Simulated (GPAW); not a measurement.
The system is BeCr3.

```
CELL_PARAMETERS angstrom
3.51121 0.00000 0.00000
0.00000 3.51121 0.00000
0.00000 0.00000 3.51121
ATOMIC_POSITIONS crystal
Cr 0.50000 0.50000 0.00000
Cr 0.50000 0.00000 0.50000
Cr 0.00000 0.50000 0.50000
Be 0.00000 0.00000 0.00000
```

The cell comes from a database or a generator and needn't be the stable form of this composition.

```yaml
Program: GPAW 26.7.0
Task: relaxation of cell and atoms
Functional: PBEsol
Potentials_or_basis: PAW data sets generated in the run's folder for this functional
Cutoff: 800 eV
Basis: pw
k_mesh: 6 × 6 × 6
Occupations: fermi-dirac, width 0.05 eV
Spin: collinear spin, ferromagnetic start
Starting_moments: "[3.0, 3.0, 3.0, 0.0] μB"
Hubbard_terms: Cr d U = 3 eV
```

At the start: pressure 50.1 GPa; volume 10.82 Å³/atom.

Question: Where does the relaxation end?

Answer: Over 5 steps the energy falls by 630.7 meV/atom and the volume is 16.93 Å³/atom (+56.5 %); space group Pm-3m (No. 221, to 0.05 Å); moment 13.53 μB per cell.

Step by step:
| step | energy change (eV) | largest force (eV/Å) | pressure (GPa) | volume (Å³) |
| --- | --- | --- | --- | --- |
| 1 | 0.0000 | 0.0000 | 50.11 | 43.29 |
| 2 | -0.4549 | 0.0000 | 41.26 | 44.89 |
| 3 | -1.7635 | 0.0000 | 18.02 | 52.15 |
| 4 | -2.3581 | 0.0000 | 6.61 | 60.59 |
| 5 | -2.5228 | 0.0000 | -0.09 | 67.74 |

Final structure:
```
CELL_PARAMETERS angstrom
4.07640 0.00000 0.00000
0.00000 4.07640 0.00000
0.00000 0.00000 4.07640
ATOMIC_POSITIONS crystal
Cr 0.50000 0.50000 0.00000
Cr 0.50000 0.00000 0.50000
Cr 0.00000 0.50000 0.50000
Be 0.00000 0.00000 0.00000
```

Caveat: each step starts from the last one's moments, so a moment once lost doesn't come back; the real-space grid changes only in steps as the cell moves; the electronic state changed during the relaxation; the volume moved by over 15 % at a fixed basis, so the end points are rough; the U is typed as a test and isn't derived for this compound.

Run time: the PBEsol+U cell relaxation behind this (4 atoms in its input) needed 5 min of wall time on one thread of Arm Neoverse V2. The host was shared, so the time is rough.
